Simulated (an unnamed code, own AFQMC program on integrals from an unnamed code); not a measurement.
# NbCN2H7O2 (singlet): AFQMC on the coupled-cluster ladder, def2-SVP

How near does AFQMC come to the top of the ladder for NbCN2H7O2 (singlet)?

Computed with the unnamed code, Gaussian basis, and an in-house AFQMC program on its integrals; all values are calculated. Level: def2-SVP, frozen cores.

To be run: PBE (unrestricted); CCSD(T) on RHF; CCSD(T) on RHF; r2SCAN (unrestricted); MP2 on RHF; PBE0 (unrestricted); B3LYP (unrestricted); wB97M-V (unrestricted); B2PLYP (unrestricted); Phaseless AFQMC, CISD trial on RHF; Phaseless AFQMC, single-determinant trial on RHF; UHF.

12 further runs of the same task are left out: 3 that didn't finish, 9 set aside as unsound or not needed.

**1. The geometry**

The geometry is a PBE0/def2-SVP stationary point (not a proven minimum). No spin-orbit coupling is included. Elements past krypton take def2 core potentials.

13 atoms, charge 0, spin multiplicity 1.

Atoms are counted from 1 here; the program's logs count them from 0.

Bond lengths: C1–O2 1.387 Å, C1–H7 1.105 Å, C1–H8 1.105 Å, C1–H9 1.104 Å, O2–Nb3 1.893 Å, Nb3–N4 1.751 Å, Nb3–N5 1.978 Å, Nb3–O6 1.912 Å, N4–H10 1.015 Å, N5–H11 1.018 Å, N5–H12 1.015 Å, O6–H13 0.960 Å. Angles: O2–C1–H7 111.8°, O2–C1–H8 110.6°, O2–C1–H9 110.3°, H7–C1–H8 108.0°, H7–C1–H9 108.1°, H8–C1–H9 107.8°, C1–O2–Nb3 150.6°, O2–Nb3–N4 111.5°, O2–Nb3–N5 110.6°, O2–Nb3–O6 108.8°, N4–Nb3–N5 104.0°, N4–Nb3–O6 111.3°, N5–Nb3–O6 110.6°, Nb3–N4–H10 174.1°, Nb3–N5–H11 123.0°, Nb3–N5–H12 127.2°, H11–N5–H12 109.8°, Nb3–O6–H13 133.0°.

**2. PBE (unrestricted)**

File in.yaml:

```yaml
crystal:
  periodic: [false, false, false]
  atoms:
    - {symbol: C, position_ang: [-0.137727, -1.906732, 1.497146]}
    - {symbol: O, position_ang: [-0.387500, -0.662782, 0.937291]}
    - {symbol: Nb, position_ang: [0.076622, 0.732228, -0.255940]}
    - {symbol: N, position_ang: [1.661636, 0.479231, -0.954661]}
    - {symbol: N, position_ang: [-1.136883, 0.744575, -1.817333]}
    - {symbol: O, position_ang: [-0.013371, 2.397911, 0.678036]}
    - {symbol: H, position_ang: [0.882773, -2.262337, 1.266478]}
    - {symbol: H, position_ang: [-0.855014, -2.656124, 1.117085]}
    - {symbol: H, position_ang: [-0.245408, -1.862119, 2.595392]}
    - {symbol: H, position_ang: [2.610752, 0.299359, -1.265465]}
    - {symbol: H, position_ang: [-2.141096, 0.891501, -1.738044]}
    - {symbol: H, position_ang: [-0.882440, 0.627234, -2.792442]}
    - {symbol: H, position_ang: [0.588158, 3.143155, 0.747155]}
basis:
  gaussian: {orbitals: def2-SVP}
magnetization: {spin_polarized: true, initial_magnetization: 0}
hamiltonian: {xc: {name: PBE}}
output: {orbitals: {seedname: orbitals}}
```

The run is started by

```
> dft run in.yaml --threads 1 --pin off --events-out ev --progress --plain --max-ram 5632MiB --backend cpu
```

The program printed:

```text
Functional definition: PBE
  name "PBE"
  cite "Perdew, Burke & Ernzerhof, Phys. Rev. Lett. 77, 3865 (1996) doi:10.1103/PhysRevLett.77.3865"
  parent pbe
  parameter kappa = 0.804
  parameter beta = 0.06672455060314922
  exchange = pbe_x(kappa = kappa, mu = beta*pi^2/3)
  correlation = pbe_c(beta = beta)
1471 factors; their error is unknown
mean field evaluation 1: about -9737.1819 eV, gradient 8.5e1 eV
mean field evaluation 2: about -9540.5184 eV, gradient 2.1e2 eV
mean field evaluation 4: about -9760.8202 eV, gradient 3.2e1 eV
mean field evaluation 8: about -9765.3209 eV, gradient 1.3e0 eV
mean field evaluation 16: about -9765.2772 eV, gradient 1.2e-3 eV
mean field -9765.27717622 eV, -358.8673170836 hartree, gradient 5.3e-5 eV, S^2 0.000000; 0 other end points of the search recorded, 0 dependent functions left out
reference -9765.27725453 eV, -358.8673199612 hartree; 28, 28 occupied and 108, 108 virtual orbitals, 1471 factors
Total energy: -9765.27725453 eV, -358.8673199612 hartree
```

It took 6.5 s on 1 thread of AMD EPYC 7R13 (Zen 3), shared host; peak memory 0.73 GiB.

From the report: ⟨S²⟩ of the determinant 0.000 (pure singlet: 0.00).

**3. CCSD(T) on RHF**

Edit in.yaml of step 2 so:

```diff
@@ -18,4 +18,3 @@
   gaussian: {orbitals: def2-SVP}
-magnetization: {spin_polarized: true, initial_magnetization: 0}
-hamiltonian: {xc: {name: PBE}}
-output: {orbitals: {seedname: orbitals}}
+magnetization: {spin_polarized: false}
+correlation: {method: ccsd_t, electrons: outside_noble_gas, hamiltonian_folder: ham}
```

The run is started by

```
> dft run in.yaml --threads 1 --pin off --events-out ev --progress --plain --max-ram 16896MiB --backend cuda --devices 0, --max-vram 18GiB
```

The program printed, cut to the lines that bear on the results:

```text
Functional definition: HF
  name "HF"
  cite "Fock, Z. Phys. 61, 126 (1930) doi:10.1007/BF01340294"
  parent pbe
[...]
1382 factors; integrals over basis functions are off by at most 1.3e-3 eV
[...]
mean field -9709.78703487 eV, -356.8280920016 hartree, gradient 2.6e-6 eV, S^2 0.000000; 0 other end points of the search recorded, 0 dependent functions left out
9 core orbitals not correlated: weight in the atoms' cores, before any rotation towards them, 0.981 or more for the frozen orbitals, at most 0.011 for the correlated occupied ones
reference -9709.78703487 eV, -356.8280920016 hartree; 19, 19 occupied and 108, 108 virtual orbitals, 1382 factors
second order -28.44031967 eV of doubles, -0.00000000 eV of singles
cycle   1  -27.46566990 eV  change    9.7e-1 eV  update   2.2e-1
[...]
cycle  10  -28.79730810 eV  change   -3.0e-5 eV  update   2.7e-5
perturbative correction -1.13107877 eV, -0.0415663780 hartree
Total energy: -9739.71542174 eV, -357.9279399328 hartree
```

Wall time 7.5 s (1 × NVIDIA H100 80GB HBM3 with 1 thread of AMD EPYC 7R13 (Zen 3), shared host); peak host memory 0.78 GiB.

From the report: correlation -29.9284 eV; T1 0.021; largest double amplitude 0.04.

This run also writes the integrals to the folder ham.

**4. CCSD(T) on RHF**

Edit in.yaml of step 3 so:

```diff
@@ -17,4 +17,4 @@
 basis:
-  gaussian: {orbitals: def2-SVP}
+  gaussian: {orbitals: def2-TZVPP}
 magnetization: {spin_polarized: false}
-correlation: {method: ccsd_t, electrons: outside_noble_gas, hamiltonian_folder: ham}
+correlation: {method: ccsd_t, electrons: outside_noble_gas}
```

Launched as before.

The program printed, cut to the lines that bear on the results:

```text
Functional definition: HF
  name "HF"
  cite "Fock, Z. Phys. 61, 126 (1930) doi:10.1007/BF01340294"
  parent pbe
[...]
1909 factors; integrals over basis functions are off by at most 1.1e-3 eV
[...]
mean field -9720.25453797 eV, -357.2127656452 hartree, gradient 2.4e-6 eV, S^2 0.000000; 0 other end points of the search recorded, 0 dependent functions left out
9 core orbitals not correlated: weight in the atoms' cores, before any rotation towards them, 0.979 or more for the frozen orbitals, at most 0.013 for the correlated occupied ones
reference -9720.25453797 eV, -357.2127656452 hartree; 19, 19 occupied and 281, 281 virtual orbitals, 1909 factors
second order -35.24835702 eV of doubles, -0.00000000 eV of singles
cycle   1  -33.67125159 eV  change     1.6e0 eV  update   2.2e-1
[...]
cycle  12  -35.10986222 eV  change    4.9e-6 eV  update   7.5e-6
perturbative correction -1.75895543 eV, -0.0646404196 hartree
Total energy: -9757.12335561 eV, -358.5676697030 hartree
```

Wall time 12 s (1 × NVIDIA H100 80GB HBM3 with 1 thread of AMD EPYC 7R13 (Zen 3), shared host); peak host memory 0.86 GiB.

From the report: correlation -36.8688 eV; T1 0.020; largest double amplitude 0.04.

**5. r2SCAN (unrestricted)**

Edit in.yaml of step 4 so:

```diff
@@ -17,4 +17,4 @@
 basis:
-  gaussian: {orbitals: def2-TZVPP}
-magnetization: {spin_polarized: false}
-correlation: {method: ccsd_t, electrons: outside_noble_gas}
+  gaussian: {orbitals: def2-SVP}
+magnetization: {spin_polarized: true, initial_magnetization: 0}
+hamiltonian: {xc: {name: r2SCAN}}
```

The run is started by

```
> dft run in.yaml --threads 1 --pin off --events-out ev --progress --plain --max-ram 5632MiB --backend cpu
```

The program printed:

```text
Functional definition: r2SCAN
  name "r2SCAN"
  cite "Furness, Kaplan, Ning, Perdew & Sun, J. Phys. Chem. Lett. 11, 8208 (2020) doi:10.1021/acs.jpclett.0c02405"
  cite "Furness, Kaplan, Ning, Perdew & Sun, J. Phys. Chem. Lett. 11, 9248 (2020) doi:10.1021/acs.jpclett.0c03077"
  parent r2scan
  parameter k0 = 0.174
  parameter k1 = 0.065
  parameter a1 = 4.9479
  exchange = r2scan_x(k0 = k0, k1 = k1, a1 = a1)
  correlation = r2scan_c
1471 factors; their error is unknown
mean field evaluation 1: about -9746.4287 eV, gradient 7.8e1 eV
mean field evaluation 2: about -9587.7463 eV, gradient 1.9e2 eV
mean field evaluation 4: about -9767.7609 eV, gradient 2.5e1 eV
mean field evaluation 8: about -9770.4016 eV, gradient 3.7e-1 eV
mean field evaluation 16: about -9770.3565 eV, gradient 6.8e-4 eV
mean field -9770.35647468 eV, -359.0539778588 hartree, gradient 2.8e-6 eV, S^2 0.000000; 0 other end points of the search recorded, 0 dependent functions left out
reference -9770.35651581 eV, -359.0539793706 hartree; 28, 28 occupied and 108, 108 virtual orbitals, 1471 factors
Total energy: -9770.35651581 eV, -359.0539793706 hartree
```

Run time: 14 s. Hardware: 1 thread of AMD EPYC 7R13 (Zen 3), shared host; peak memory 0.73 GiB.

From the report: ⟨S²⟩ of the determinant 0.000 (pure singlet: 0.00).

**6. MP2 on RHF**

Edit in.yaml of step 5 so:

```diff
@@ -17,4 +17,4 @@
 basis:
-  gaussian: {orbitals: def2-SVP}
-magnetization: {spin_polarized: true, initial_magnetization: 0}
-hamiltonian: {xc: {name: r2SCAN}}
+  gaussian: {orbitals: "def2-QZVPP.json"}
+magnetization: {spin_polarized: false}
+correlation: {method: mp2, electrons: outside_noble_gas}
```

The run is started by

```
> dft run in.yaml --threads 1 --pin off --events-out ev --progress --plain --max-ram 16896MiB --backend cuda --devices 0, --max-vram 18GiB
```

The program printed:

```text
Functional definition: HF
  name "HF"
  cite "Fock, Z. Phys. 61, 126 (1930) doi:10.1007/BF01340294"
  parent pbe
  exchange = exact_x
  correlation = 0
3547 factors; integrals over basis functions are off by at most 9.1e-4 eV
mean field evaluation 1: about -9709.4746 eV, gradient 7.9e1 eV
mean field evaluation 2: about -9709.6202 eV, gradient 7.9e1 eV
mean field evaluation 4: about -9720.3868 eV, gradient 1.3e1 eV
mean field evaluation 8: about -9720.7661 eV, gradient 1.1e0 eV
mean field evaluation 16: about -9720.7693 eV, gradient 1.4e-6 eV
mean field -9720.76926597 eV, -357.2316815504 hartree, gradient 1.4e-6 eV, S^2 0.000000; 0 other end points of the search recorded, 0 dependent functions left out
9 core orbitals not correlated: weight in the atoms' cores, before any rotation towards them, 0.979 or more for the frozen orbitals, at most 0.013 for the correlated occupied ones
reference -9720.76926597 eV, -357.2316815504 hartree; 19, 19 occupied and 548, 548 virtual orbitals, 3547 factors
second order -37.63031211 eV of doubles, -0.00000000 eV of singles
Total energy: -9758.39957808 eV, -358.6145700137 hartree
```

Run time: 7.5 s. Hardware: 1 × NVIDIA H100 80GB HBM3 with 1 thread of AMD EPYC 7R13 (Zen 3), shared host; peak host memory 1.2 GiB.

**7. PBE0 (unrestricted)**

Edit in.yaml of step 6 so:

```diff
@@ -17,4 +17,5 @@
 basis:
-  gaussian: {orbitals: "def2-QZVPP.json"}
-magnetization: {spin_polarized: false}
-correlation: {method: mp2, electrons: outside_noble_gas}
+  gaussian: {orbitals: def2-SVP}
+magnetization: {spin_polarized: true, initial_magnetization: 0}
+hamiltonian: {xc: {name: PBE0}}
+output: {orbitals: {seedname: orbitals}}
```

The run is started by

```
> dft run in.yaml --threads 1 --pin off --events-out ev --progress --plain --max-ram 5632MiB --backend cpu
```

The program printed:

```text
Functional definition: PBE0
  name "PBE0"
  cite "Adamo & Barone, J. Chem. Phys. 110, 6158 (1999) doi:10.1063/1.478522"
  cite "Perdew, Burke & Ernzerhof, Phys. Rev. Lett. 77, 3865 (1996) doi:10.1103/PhysRevLett.77.3865"
  parent pbe
  parameter a = 0.25
  parameter kappa = 0.804
  parameter beta = 0.06672455060314922
  exchange = (1 - a)*pbe_x(kappa = kappa, mu = beta*pi^2/3) + a*exact_x
  correlation = pbe_c(beta = beta)
1382 factors; integrals over basis functions are off by at most 1.3e-3 eV
mean field evaluation 1: about -9744.0485 eV, gradient 7.2e1 eV
mean field evaluation 2: about -9650.2770 eV, gradient 1.6e2 eV
mean field evaluation 4: about -9763.0008 eV, gradient 1.5e1 eV
mean field evaluation 8: about -9764.1812 eV, gradient 1.2e0 eV
mean field evaluation 16: about -9764.1877 eV, gradient 3.7e-4 eV
mean field -9764.18774401 eV, -358.8272811882 hartree, gradient 2.4e-5 eV, S^2 0.000000; 0 other end points of the search recorded, 0 dependent functions left out
reference -9764.18780343 eV, -358.8272833719 hartree; 28, 28 occupied and 108, 108 virtual orbitals, 1382 factors
Total energy: -9764.18780343 eV, -358.8272833719 hartree
```

Run time: 8.5 s. Hardware: 1 thread of AMD EPYC 7R13 (Zen 3), shared host; peak memory 0.73 GiB.

From the report: ⟨S²⟩ of the determinant 0.000 (pure singlet: 0.00).

**8. B3LYP (unrestricted)**

Edit in.yaml of step 7 so:

```diff
@@ -19,3 +19,2 @@
 magnetization: {spin_polarized: true, initial_magnetization: 0}
-hamiltonian: {xc: {name: PBE0}}
-output: {orbitals: {seedname: orbitals}}
+hamiltonian: {xc: {name: B3LYP}}
```

The command is unchanged.

The program printed, cut to the lines that bear on the results:

```text
Functional definition: B3LYP
  name "B3LYP"
  cite "Stephens, Devlin, Chabalowski & Frisch, J. Phys. Chem. 98, 11623 (1994) doi:10.1021/j100096a001"
  cite "Becke, Phys. Rev. A 38, 3098 (1988) doi:10.1103/PhysRevA.38.3098"
  cite "Lee, Yang & Parr, Phys. Rev. B 37, 785 (1988) doi:10.1103/PhysRevB.37.785"
  cite "Vosko, Wilk & Nusair, Can. J. Phys. 58, 1200 (1980) doi:10.1139/p80-159"
[...]
1382 factors; integrals over basis functions are off by at most 1.3e-3 eV
[...]
mean field -9774.33237437 eV, -359.2000894776 hartree, gradient 5.4e-6 eV, S^2 0.000000; 0 other end points of the search recorded, 0 dependent functions left out
reference -9774.33272747 eV, -359.2001024537 hartree; 28, 28 occupied and 108, 108 virtual orbitals, 1382 factors
Total energy: -9774.33272747 eV, -359.2001024537 hartree
```

Run time: 8.5 s. Hardware: 1 thread of AMD EPYC 7R13 (Zen 3), shared host; peak memory 1.1 GiB.

From the report: ⟨S²⟩ of the determinant 0.000 (pure singlet: 0.00).

(Part 1 of 2 ends here.)
